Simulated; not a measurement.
Molecular dynamics of Ca2B4H15, charge -1

input.yaml

```yaml
accuracy: low
crystal:
  lattice:
    - [7.13248, 0.0, 0.0]
    - [0.0, 7.13248, 0.0]
    - [0.0, 0.0, 4.437507]
  atoms:
    - { symbol: Ca, position: [0.43403325, 0.03628059, 0.20753773] }
    - { symbol: Ca, position: [0.02423695, 0.46881254, 0.70210165] }
    - { symbol: B, position: [0.21712454, 0.28517557, 0.18259804] }
    - { symbol: B, position: [0.81800271, 0.74607567, 0.34766217] }
    - { symbol: B, position: [0.3232708, 0.75628691, 0.84409414] }
    - { symbol: B, position: [0.75232128, 0.19818273, 0.85655482] }
    - { symbol: H, position: [0.39505087, 0.3029747, 0.29150421] }
    - { symbol: H, position: [0.83391056, 0.65370262, 0.11028254] }
    - { symbol: H, position: [0.3416612, 0.62897776, 0.66092225] }
    - { symbol: H, position: [0.7808998, 0.30614762, 1.0831454] }
    - { symbol: H, position: [0.13891151, 0.17695232, 0.35547464] }
    - { symbol: H, position: [0.75505372, 0.62361505, 0.54462455] }
    - { symbol: H, position: [0.321261, 0.91798787, 0.71725374] }
    - { symbol: H, position: [0.9193882, 0.19240602, 0.73626549] }
    - { symbol: H, position: [0.14321612, 0.45293418, 0.22649987] }
    - { symbol: H, position: [0.97318737, 0.80747358, 0.4846055] }
    - { symbol: H, position: [0.48083641, 0.74206341, 0.95353805] }
    - { symbol: H, position: [0.6395215, 0.24670223, 0.68252338] }
    - { symbol: H, position: [0.71346813, 0.85910073, 0.3333974] }
    - { symbol: H, position: [0.19143892, 0.76946383, 0.99832318] }
    - { symbol: H, position: [0.7189303, 0.03249296, 0.90699261] }
total_charge: -1
basis:
  ecutwfc: 420.0
kpoints:
  mp_grid: { grid: [2, 2, 2] }
hamiltonian:
  xc: pbe
scf:
  occupations: { method: fermi_dirac, width: 0.05 }
  lower_state_search: "off"
md:
  timestep: 0.5
  n_steps: 400
  ensemble: nvt_langevin
  temperature: 1440.0
  initial_velocities: maxwell_boltzmann
  seed: 81301
  friction: 0.01
```

Launched with:

```bash
$ dft run input.yaml --threads 1 --pin off --max-ram 3072MiB --backend cpu --events-out ev --progress --plain --runs-dir out
```

It goes on from the last frame of an earlier run, with new velocities.

Output, in part (step lines):

```
md step     0: t =     0.00 fs  T =  1371.4 K  F+E_penalty+E_count = -4497.11374384 eV  E_kin = 3.722688 eV  (9 SCF iters)
md step     1: t =     0.50 fs  T =  1378.5 K  F+E_penalty+E_count = -4497.13812722 eV  E_kin = 3.742007 eV  (7 SCF iters)
md step     2: t =     1.00 fs  T =  1360.1 K  F+E_penalty+E_count = -4497.10057509 eV  E_kin = 3.691894 eV  (7 SCF iters)
md step     3: t =     1.50 fs  T =  1381.0 K  F+E_penalty+E_count = -4496.99787245 eV  E_kin = 3.748723 eV  (7 SCF iters)
md step     4: t =     2.00 fs  T =  1234.2 K  F+E_penalty+E_count = -4496.84118585 eV  E_kin = 3.350165 eV  (7 SCF iters)
md step     5: t =     2.50 fs  T =  1195.0 K  F+E_penalty+E_count = -4496.64623504 eV  E_kin = 3.243665 eV  (5 SCF iters)
md step     6: t =     3.00 fs  T =  1153.2 K  F+E_penalty+E_count = -4496.42442640 eV  E_kin = 3.130341 eV  (5 SCF iters)
md step     7: t =     3.50 fs  T =  1148.4 K  F+E_penalty+E_count = -4496.20993231 eV  E_kin = 3.117308 eV  (5 SCF iters)
[... lines left out ...]
md step   400: t =   200.00 fs  T =  2021.3 K  F+E_penalty+E_count = -4495.91664380 eV  E_kin = 5.486809 eV  (7 SCF iters)
```

The steps, from the saved trajectory:

```tsv
time (fs)	T (K)	potential energy less start (eV)
0.0	1371	0.000
6.5	1112	1.229
13.0	1096	0.665
19.5	873	1.231
26.0	878	1.192
32.5	1059	1.255
39.0	870	1.969
45.5	1061	1.757
52.0	1041	1.874
58.5	1066	1.440
65.0	938	1.827
71.5	923	1.722
78.0	1285	1.170
84.5	1240	1.030
91.0	1213	0.759
97.5	1290	0.781
104.0	1251	1.189
110.5	1204	1.218
117.0	1354	1.260
123.5	1152	1.621
130.0	1281	1.604
136.5	1510	0.854
143.0	1448	1.291
149.5	1326	2.349
156.0	1104	2.556
162.5	1044	3.081
169.0	1603	2.160
175.5	1816	2.041
182.0	1444	2.915
188.5	1700	2.108
195.0	1508	2.702
```

All steps were run. A run of 0.2 ps of so small a system gives no equilibrium averages. Limits of this set-up: coarse k mesh, low accuracy level, charged cell in a uniform background, uncorrected.

Mean squared displacements from the first frame to the last, about the centre of mass: Ca 0.31 Å², B 0.70 Å², H 2.62 Å².

Last frame:

```xyz
21
Lattice="7.1325 0.0000 0.0000 0.0000 7.1325 0.0000 0.0000 0.0000 4.4375" Properties=species:S:1:pos:R:3
Ca 3.072 0.170 0.690
Ca -0.208 3.390 3.605
B 0.688 1.588 1.308
B 4.904 4.949 0.658
B 1.504 5.878 3.259
B 4.545 1.335 2.910
H 0.932 0.836 2.124
H 5.155 4.460 -0.626
H 2.134 5.046 3.990
H 3.766 1.919 3.776
H 1.771 2.086 0.693
H 5.758 4.325 1.254
H 1.705 7.045 3.220
H 5.825 1.583 2.806
H 0.087 0.880 0.440
H 5.588 6.086 0.639
H 0.389 5.460 3.324
H 3.787 1.462 1.979
H 4.069 4.870 1.461
H 1.909 5.362 2.325
H 4.698 0.161 3.141
```

The run took 16 min on 1 thread of Arm Neoverse V1, on a shared host, peak memory 0.47 GiB.
